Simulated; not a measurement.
# TlF (Fm-3m): how far a G0W0 gap depends on its settings

Aim: test how the G0W0 gap of the known phase of TlF (Fm-3m) with 2 atoms a cell moves with the number of bands, the screening cutoff and the other choices.

Program: an electronic-structure code. G0W0, plane waves. Calculated at 0 K for a non-magnetic cell.

1 further run of the same task is left out (it didn't finish).

## Step 1: Starting point

The cell was relaxed beforehand with r2SCAN+rVV10.

The symmetry is Fm-3m (No. 225, cubic); conventional cell a = 5.513 Å, 20.94 Å³ an atom. Near Tl stand 6 F at 2.76 Å; near F stand 6 Tl at 2.76 Å.

Structure file:

```
CELL_PARAMETERS angstrom
-1.94872 1.94872 2.75708
1.94872 -1.94872 2.75708
1.94872 1.94872 -2.75708
ATOMIC_POSITIONS crystal
Tl 0.00000 0.00000 0.00000
F 0.50000 0.50000 0.00000
```

## Step 2: From LDA, 8 empty bands, 80 eV

input.yaml

```yaml
crystal:
  lattice:
    - [-1.9487157938, 1.9487157938, 2.7570823206]
    - [1.9487157938, -1.9487157938, 2.7570823206]
    - [1.9487157938, 1.9487157938, -2.7570823206]
  atoms:
    - { symbol: Tl, position: [0.0, 0.0, 0.0] }
    - { symbol: F, position: [0.5, 0.5, 0.0] }
kpoints:
  mp_grid: { grid: [4, 4, 4] }
hamiltonian:
  xc: lda
scf:
  occupations: { method: fixed }
gw:
  n_empty_bands: 8
  ecut_chi: 80
  qp_bands: [v1, c1]
  qp_kpoints: band_edges
  screening: { model: contour_deformation }
```

The run is started by

```sh
dft run input.yaml --threads 4 --pin off --max-ram 3686MiB --backend cpu --events-out ev --progress --plain --runs-dir out
```

The log of the run:

```text
Warning: RAYON_NUM_THREADS=4 ignored (pool sized by the plan → 4); use --threads N
Engine: dft, aarch64-unknown-linux-gnu
Pseudopotentials: kind: paw
Pseudopotential: Tl, paw, valence charge 13, recommended cutoff 420 eV (normal), Tl.paw
Pseudopotential: F, paw, valence charge 7, recommended cutoff 420 eV (normal), F.paw
Functional definition: SPW92
  exchange = slater_x
  correlation = pw_c
Crystal: 2 atoms, lattice volume = 41.880 Å³
Basis set: ecut = 420 eV, 869 PW (Γ)
Bands: 14, of which v1, the nominal top of the filled ones, is band 10 counted from 1 (9 counted from 0)
Symmetry: 16 space group operations
Space group: I4/mmm (ITA 139), of the structure as read, at distance tolerance 3.5e-5 Å
k-points: 13 of 64
Non-local potential: Tl, projectors of the file, l = 0: 2, l = 1: 2, l = 2: 2, l = 3: 1
Non-local potential: F, projectors of the file, l = 0: 2, l = 1: 2, l = 2: 1
PAW form: soft (Blöchl's): semilocal exchange-correlation on the pseudo side does not see the compensation charge
PAW frozen core: Tl, regenerated for the run's functional, and the local potential with it (the file was generated under x = pbe(κ = 0.804, μ = 0.2195149727645171), c = pbe(β = 0.06672455060314922))
PAW frozen core: F, regenerated for the run's functional, and the local potential with it (the file was generated under x = pbe(κ = 0.804, μ = 0.2195149727645171), c = pbe(β = 0.06672455060314922))
PAW one-centre angular grid: Tl, 590 points (default); XC on 64 Gauss nodes
PAW one-centre angular grid: F, 110 points (default); XC on 64 Gauss nodes
Initial density: superposition of atomic densities (neutral atoms: chi_scale 0, normalization atom), corrected by the library's trained network
Initial wavefunctions: pseudopotential atomic-orbital guess
Functional: x = slater, c = lda
SCF iter   1: F=—  HF=-11940.716717 eV  |F-HF|=—  |Δ(HF+E_count)|=         —  Δρ=1.65e-2  dr2=9.29e-2  ethr=1.77e-3  ⟨swp⟩=4.0  Hψ=830  notcnv=0  defer=19
preconditioner: auto → none  [insulator: Δε(μ)=1.547 eV  Ē_g=15.078 eV  n_scr=14 (ndim 8)  ℏωp=25.7 eV  f_vac=0.032  ε∞_Penn≈3.9]
SCF iter   2: F=—  HF=-11940.706554 eV  |F-HF|=—  |Δ(HF+E_count)|=   1.02e-2  Δρ=1.48e-2  dr2=5.95e-2  ethr=4.65e-4  ⟨swp⟩=2.0  Hψ=447  notcnv=0  defer=16
SCF iter   3: F=—  HF=-11940.691275 eV  |F-HF|=—  |Δ(HF+E_count)|=   1.53e-2  Δρ=1.16e-3  dr2=4.25e-4  ethr=2.98e-4  ⟨swp⟩=2.0  Hψ=329  notcnv=0  defer=13
SCF iter   4: F=—  HF=-11940.691128 eV  |F-HF|=—  |Δ(HF+E_count)|=   1.46e-4  Δρ=4.47e-4  dr2=3.16e-5  ethr=2.12e-6  ⟨swp⟩=1.9  Hψ=362  notcnv=0  defer=14
SCF iter   5: F=—  HF=-11940.691116 eV  |F-HF|=—  |Δ(HF+E_count)|=   1.24e-5  Δρ=1.69e-5  dr2=1.25e-7  ethr=1.58e-7  ⟨swp⟩=2.0  Hψ=312  notcnv=0  defer=3
SCF iter   6: F=-11940.691116 eV  HF=-11940.691116 eV  |F-HF|=3.94e-9  |Δ(HF+E_count)|=   2.39e-8  Δρ=6.87e-6  dr2=9.67e-9  ethr=5.00e-10  ⟨swp⟩=4.3  Hψ=568  notcnv=0
SCF 1 converged in 6 iterations: F = -11940.691116 eV  dr2 = 9.67e-9
NSCF: frozen V_eff on 13 k-points
G₀W₀ screening: q 1/13
G₀W₀ screening: q 2/13 (q-point 5)
G₀W₀ screening: q 3/13 (q-point 4)
G₀W₀ screening: q 4/13 (q-point 7)
G₀W₀ screening: q 5/13 (q-point 10)
G₀W₀ screening: q 6/13 (q-point 2)
G₀W₀ screening: q 7/13 (q-point 6)
G₀W₀ screening: q 8/13 (q-point 11)
G₀W₀ screening: q 9/13 (q-point 12)
G₀W₀ screening: q 10/13 (q-point 3)
G₀W₀ screening: q 11/13 (q-point 8)
G₀W₀ screening: q 12/13 (q-point 9)
G₀W₀ screening: q 13/13
G₀W₀ self-energy: k 1/7
G₀W₀ self-energy: k 2/7
G₀W₀ self-energy: k 3/7
G₀W₀ self-energy: k 4/7
G₀W₀ self-energy: k 5/7
G₀W₀ self-energy: k 6/7
G₀W₀ self-energy: k 7/7
NSCF: frozen V_eff on 1 k-points
NSCF: frozen V_eff on 1 k-points
SCF converged after 6 iterations
Free energy (F): -11940.691116 eV
Harris-Foulkes:  -11940.691116 eV  (|F-HF|=3.94e-9)
Internal energy: -11940.691116 eV  (E = F + TS)
E sigma→0 (E₀):  -11940.691116 eV
Fermi energy:    5.520811 eV
--- Per-component energies (eV) ---
  E_band       = -47.630621
  E_kinetic    = 535.691331
  E_local      = -1500.207425  (includes V_loc(G=0)·N_el)
  E_nonlocal   = 397.849631
  E_hartree    = 550.445088
  E_xc         = -306.907176
  E_vxc        = -243.770943  (∫ρ·V_xc dr)
  E_paw        = -10053.085622  (= ΣΔE_a)
  E_vpaw       = -338.085107  (= ΣTr[D̂ρ^β])
  E_aug_tail   = 0.002019  (compensation charges beyond the density's cutoff)
  E_ewald      = -1564.450653
  E_core_change = -0.028309  (= ΣΔE_core)
  E_smearing   = -0.000000  (= −TS)
  E_closure    = -0.000000  (closes the sum)
  Σ components = -11940.691116   (vs F -11940.691116, Δ=0.00e0)
--- Band table (eV; the first three rows and the last of 13) ---
  k-point 0: bands = ["-15.3032", "-3.8849", "-3.8847", "-3.8847", "-3.7641", "-3.7635", "0.4119", "2.7953", "2.7953", "2.7966", "15.4696", "15.4755", "15.4755", "17.5598"]
  k-point 1: bands = ["-15.2528", "-3.9450", "-3.8526", "-3.7819", "-3.7818", "-3.7191", "0.4614", "2.6457", "2.6473", "4.0193", "10.8218", "13.4267", "13.4299", "15.1928"]
  k-point 2: bands = ["-15.2207", "-4.0049", "-3.7384", "-3.6739", "-3.6606", "-3.6601", "1.6240", "2.4269", "2.4289", "2.9623", "9.3571", "12.5867", "12.5892", "14.3097"]
  k-point 12: bands = ["-15.2208", "-4.0049", "-3.7387", "-3.6737", "-3.6605", "-3.6605", "1.6246", "2.4280", "2.4280", "2.9607", "9.3531", "12.5920", "12.5920", "14.3133"]
--- G₀W₀: contour deformation, 6 samples at zero and on the imaginary axis and 2 off it, 64 q-points, 8 empty bands' worth ---
  eigenvalues of the whole cell's RPA ε∞ on this k-mesh (on a slab, of 1 + 4πα/V) = 5.8100, 5.8162, 5.8162; static W/v taken at q = 0 is 0.171994
  bands read: the sum over 18 bands ends inside a degenerate multiplet in 2 slots, whose members it reads at an even weight; the widest, k=7: bands 18 to 19 (counted from 1) at 1/2 each
  gw.qp_kpoints: band_edges: 7 of 13 stored k-points solved, in 1 pass; an edge of the gap read off the rows below is read off those points alone
    valence top: of the k-points left out ik 1 came nearest to being solved in a further pass, in band 10 (counted from 1, as in the quasiparticle table): it holds the edge there only if its correction is more favourable than any solved in that band by at least 1.502 eV; those differ by 0.111 eV
    conduction bottom: of the k-points left out ik 12 came nearest to being solved in a further pass, in band 11 (counted from 1, as in the quasiparticle table): it holds the edge there only if its correction is more favourable than any solved in that band by at least 2.048 eV; those differ by 0.191 eV
  `?` marks the rows in doubt; gw_qp.tsv's column doubts and the gw_qp event give each row's grounds
    ik  band        ε_KS         Σx   Σc(E_QP)       V_xc       Z   E_QP_lin       E_QP  E_QP is
     4    10      4.6098   -24.1322     3.8215   -20.3382  0.7149     4.6372     4.6373  root
     4    11      8.9773    -9.4495    -2.6415   -13.4401  0.7686    10.4545    10.3265  root ?
     5    10      5.5208   -26.2014     4.0080   -22.2575  0.7138     5.5849     5.5851  root
     5    11      7.3047    -6.7654    -2.7043   -10.7372  0.7895     8.6716     8.5723  root
     6    10      4.9046   -26.2785     4.3550   -21.8772  0.7051     4.8582     4.8583  root
     6    11      9.1357    -7.3484    -3.0618   -11.8689  0.7867    10.7828    10.5944  root ?
     7    10      4.6345   -24.9330     3.9592   -20.9826  0.7126     4.6434     4.6434  root
     7    11     10.1649   -10.2714    -2.8434   -14.4916  0.7521    11.6868    11.5418  root ?
     9    10      4.6090   -24.1334     3.8223   -20.3384  0.7149     4.6362     4.6362  root
     9    11      8.9767    -9.4508    -2.6434   -13.4411  0.7685    10.4508    10.3236  root ?
    10    10      4.9065   -26.2775     4.3584   -21.8775  0.7052     4.8648     4.8649  root
    10    11      9.1353    -7.3503    -3.0613   -11.8705  0.7868    10.7827    10.5941  root ?
    11    10      4.6372   -24.9369     3.9668   -20.9866  0.7128     4.6538     4.6538  root
    11    11     10.1609   -10.2704    -2.8513   -14.4898  0.7518    11.6705    11.5290  root ?
```

Run time: 3.2 s. Hardware: 4 threads of Arm Neoverse N1, shared host; peak memory 0.28 GiB.

The run ends with 2.99 eV on its mesh, which is not to be quoted. So few empty bands can't build the screening or the self-energy.

## Step 3: From PBE, 25 empty bands, 100 eV

Edit input.yaml of step 2 so:

```diff
@@ -11,3 +11,3 @@
 hamiltonian:
-  xc: lda
+  xc: pbe
 scf:
@@ -15,4 +15,4 @@
 gw:
-  n_empty_bands: 8
-  ecut_chi: 80
+  n_empty_bands: 25
+  ecut_chi: 100
   qp_bands: [v1, c1]
```

The run is started by

```sh
dft run input.yaml --threads 4 --pin off --max-ram 3686MiB --backend cpu --events-out ev --progress --plain --runs-dir out
```

The log of the run:

```text
Warning: RAYON_NUM_THREADS=4 ignored (pool sized by the plan → 4); use --threads N
Engine: dft, aarch64-unknown-linux-gnu
Pseudopotentials: kind: paw
Pseudopotential: Tl, paw, valence charge 13, recommended cutoff 420 eV (normal), Tl.paw
Pseudopotential: F, paw, valence charge 7, recommended cutoff 420 eV (normal), F.paw
Functional definition: PBE
  parameter kappa = 0.804
  parameter beta = 0.06672455060314922
  exchange = pbe_x(kappa = kappa, mu = beta*pi^2/3)
  correlation = pbe_c(beta = beta)
Crystal: 2 atoms, lattice volume = 41.880 Å³
Basis set: ecut = 420 eV, 869 PW (Γ)
Bands: 14, of which v1, the nominal top of the filled ones, is band 10 counted from 1 (9 counted from 0)
Symmetry: 16 space group operations
Space group: I4/mmm (ITA 139), of the structure as read, at distance tolerance 3.5e-5 Å
k-points: 13 of 64
Non-local potential: Tl, projectors of the file, l = 0: 2, l = 1: 2, l = 2: 2, l = 3: 1
Non-local potential: F, projectors of the file, l = 0: 2, l = 1: 2, l = 2: 1
PAW form: soft (Blöchl's): semilocal exchange-correlation on the pseudo side does not see the compensation charge
PAW one-centre angular grid: Tl, 590 points (default); XC on 64 Gauss nodes
PAW one-centre angular grid: F, 110 points (default); XC on 64 Gauss nodes
Initial density: superposition of atomic densities (neutral atoms: chi_scale 0, normalization atom), corrected by the library's trained network
Initial wavefunctions: pseudopotential atomic-orbital guess
Functional: x = pbe(κ = 0.804, μ = 0.2195149727645171), c = pbe(β = 0.06672455060314922)
SCF iter   1: F=—  HF=-12253.086603 eV  |F-HF|=—  |Δ(HF+E_count)|=         —  Δρ=6.33e-4  dr2=1.02e-4  ethr=1.77e-3  ⟨swp⟩=4.0  Hψ=839  notcnv=0  defer=19
preconditioner: auto → none  [insulator: Δε(μ)=1.931 eV  Ē_g=15.474 eV  n_scr=14 (ndim 8)  ℏωp=25.7 eV  f_vac=0.032  ε∞_Penn≈3.8]
SCF iter   2: F=—  HF=-12253.085859 eV  |F-HF|=—  |Δ(HF+E_count)|=   7.44e-4  Δρ=4.34e-4  dr2=4.97e-5  ethr=5.11e-7  ⟨swp⟩=2.2  Hψ=446  notcnv=0  defer=24
SCF iter   3: F=—  HF=-12253.085897 eV  |F-HF|=—  |Δ(HF+E_count)|=   3.86e-5  Δρ=2.76e-4  dr2=1.60e-5  ethr=2.48e-7  ⟨swp⟩=2.0  Hψ=310  notcnv=0  defer=15
SCF iter   4: F=—  HF=-12253.085915 eV  |F-HF|=—  |Δ(HF+E_count)|=   1.75e-5  Δρ=7.17e-5  dr2=1.04e-6  ethr=8.01e-8  ⟨swp⟩=2.0  Hψ=238  notcnv=0  defer=17
iter 5 did not close the SCF: its close was put off for the readings that it lacked (scf_convergence_deferred on its scf_iter line)
SCF iter   5: F=-12253.085919 eV  HF=-12253.085919 eV  |F-HF|=2.17e-7  |Δ(HF+E_count)|=   4.04e-6  Δρ=1.82e-5  dr2=7.19e-8  ethr=5.19e-9  ⟨swp⟩=2.1  Hψ=285  notcnv=0  defer=19
SCF iter   6: F=-12253.085919 eV  HF=-12253.085919 eV  |F-HF|=6.60e-9  |Δ(HF+E_count)|=   2.41e-7  Δρ=6.04e-6  dr2=1.08e-8  ethr=3.60e-10  ⟨swp⟩=4.2  Hψ=734  notcnv=0
SCF 1 converged in 6 iterations: F = -12253.085919 eV  dr2 = 1.08e-8
NSCF: frozen V_eff on 13 k-points
G₀W₀ screening: q 1/13
G₀W₀ screening: q 2/13 (q-point 5)
G₀W₀ screening: q 3/13 (q-point 4)
G₀W₀ screening: q 4/13 (q-point 7)
G₀W₀ screening: q 5/13 (q-point 10)
G₀W₀ screening: q 6/13 (q-point 2)
G₀W₀ screening: q 7/13 (q-point 6)
G₀W₀ screening: q 8/13 (q-point 11)
G₀W₀ screening: q 9/13 (q-point 12)
G₀W₀ screening: q 10/13 (q-point 3)
G₀W₀ screening: q 11/13 (q-point 8)
G₀W₀ screening: q 12/13 (q-point 9)
G₀W₀ screening: q 13/13
G₀W₀ self-energy: k 1/7
G₀W₀ self-energy: k 2/7
G₀W₀ self-energy: k 3/7
G₀W₀ self-energy: k 4/7
G₀W₀ self-energy: k 5/7
G₀W₀ self-energy: k 6/7
G₀W₀ self-energy: k 7/7
NSCF: frozen V_eff on 1 k-points
NSCF: frozen V_eff on 1 k-points
SCF converged after 6 iterations
Free energy (F): -12253.085919 eV
Harris-Foulkes:  -12253.085919 eV  (|F-HF|=6.60e-9)
Internal energy: -12253.085919 eV  (E = F + TS)
E sigma→0 (E₀):  -12253.085919 eV
Fermi energy:    5.993119 eV
--- Per-component energies (eV) ---
  E_band       = -40.330650
  E_kinetic    = 538.397367
  E_local      = -1499.555542  (includes V_loc(G=0)·N_el)
  E_nonlocal   = 391.488989
  E_hartree    = 554.669974
  E_xc         = -311.633360
  E_vxc        = -245.355534  (∫ρ·V_xc dr)
  E_paw        = -10362.004759  (= ΣΔE_a)
  E_vpaw       = -334.645791  (= ΣTr[D̂ρ^β])
  E_aug_tail   = 0.002064  (compensation charges beyond the density's cutoff)
  E_ewald      = -1564.450653
  E_smearing   = -0.000000  (= −TS)
  E_closure    = 0.000000  (closes the sum)
  Σ components = -12253.085919   (vs F -12253.085919, Δ=0.00e0)
--- Band table (eV; the first three rows and the last of 13) ---
  k-point 0: bands = ["-15.2474", "-3.5643", "-3.5642", "-3.5642", "-3.4363", "-3.4357", "0.9617", "3.2721", "3.2721", "3.2733", "16.0222", "16.0282", "16.0282", "18.2479"]
  k-point 1: bands = ["-15.2023", "-3.6216", "-3.5198", "-3.4647", "-3.4646", "-3.3930", "1.0069", "3.1273", "3.1288", "4.4924", "11.4166", "14.0093", "14.0125", "15.8688"]
  k-point 2: bands = ["-15.1735", "-3.6786", "-3.4154", "-3.3494", "-3.3484", "-3.3479", "2.1480", "2.9171", "2.9190", "3.5011", "9.9362", "13.1674", "13.1699", "14.9828"]
  k-point 12: bands = ["-15.1736", "-3.6786", "-3.4158", "-3.3492", "-3.3483", "-3.3483", "2.1486", "2.9181", "2.9181", "3.4994", "9.9321", "13.1727", "13.1727", "14.9864"]
--- G₀W₀: contour deformation, 6 samples at zero and on the imaginary axis and 2 off it, 64 q-points, 25 empty bands' worth ---
  eigenvalues of the whole cell's RPA ε∞ on this k-mesh (on a slab, of 1 + 4πα/V) = 5.3740, 5.3789, 5.3789; static W/v taken at q = 0 is 0.185967
  gw.qp_kpoints: band_edges: 7 of 13 stored k-points solved, in 1 pass; an edge of the gap read off the rows below is read off those points alone
    valence top: of the k-points left out ik 1 came nearest to being solved in a further pass, in band 10 (counted from 1, as in the quasiparticle table): it holds the edge there only if its correction is more favourable than any solved in that band by at least 1.501 eV; those differ by 0.141 eV
    conduction bottom: of the k-points left out ik 12 came nearest to being solved in a further pass, in band 11 (counted from 1, as in the quasiparticle table): it holds the edge there only if its correction is more favourable than any solved in that band by at least 2.009 eV; those differ by 0.301 eV
    ik  band        ε_KS         Σx   Σc(E_QP)       V_xc       Z   E_QP_lin       E_QP  E_QP is
     4    10      5.1017   -24.1238     3.6390   -20.0191  0.7315     4.6286     4.6360  root
     4    11      9.5715    -9.2866    -2.7247   -12.7946  0.7804    10.3763    10.3548  root
     5    10      5.9931   -26.1683     3.8737   -21.9705  0.7304     5.6658     5.6690  root
     5    11      7.9228    -6.6957    -2.8276   -10.1062  0.7998     8.5161     8.5057  root
     6    10      5.3808   -26.2274     4.2409   -21.5817  0.7227     4.9706     4.9760  root
     6    11      9.7393    -7.2880    -3.1842   -11.2514  0.7909    10.5380    10.5186  root
     7    10      5.1195   -24.8200     3.7565   -20.6049  0.7299     4.6538     4.6610  root
     7    11     10.7581   -10.1141    -2.8699   -13.8673  0.7651    11.6739    11.6413  root
     9    10      5.1009   -24.1250     3.6400   -20.0193  0.7315     4.6278     4.6352  root
     9    11      9.5709    -9.2879    -2.7241   -12.7957  0.7804    10.3761    10.3545  root
    10    10      5.3828   -26.2264     4.2397   -21.5820  0.7227     4.9727     4.9781  root
    10    11      9.7388    -7.2898    -3.1843   -11.2529  0.7909    10.5371    10.5177  root
    11    10      5.1222   -24.8241     3.7565   -20.6092  0.7299     4.6566     4.6637  root
    11    11     10.7540   -10.1130    -2.8687   -13.8653  0.7651    11.6702    11.6376  root
```

Run time: 4.7 s. Hardware: 4 threads of Arm Neoverse N1, shared host; peak memory 0.29 GiB.

With 25 empty bands and 100 eV for the screening, the 4×4×4 mesh shows 1.93 eV for PBE and 2.84 eV for the quasiparticles (+0.91 eV). The renormalisation factors Z of the two edge bands lie between 0.72 and 0.80.

(Continued in part 2 of 2.)
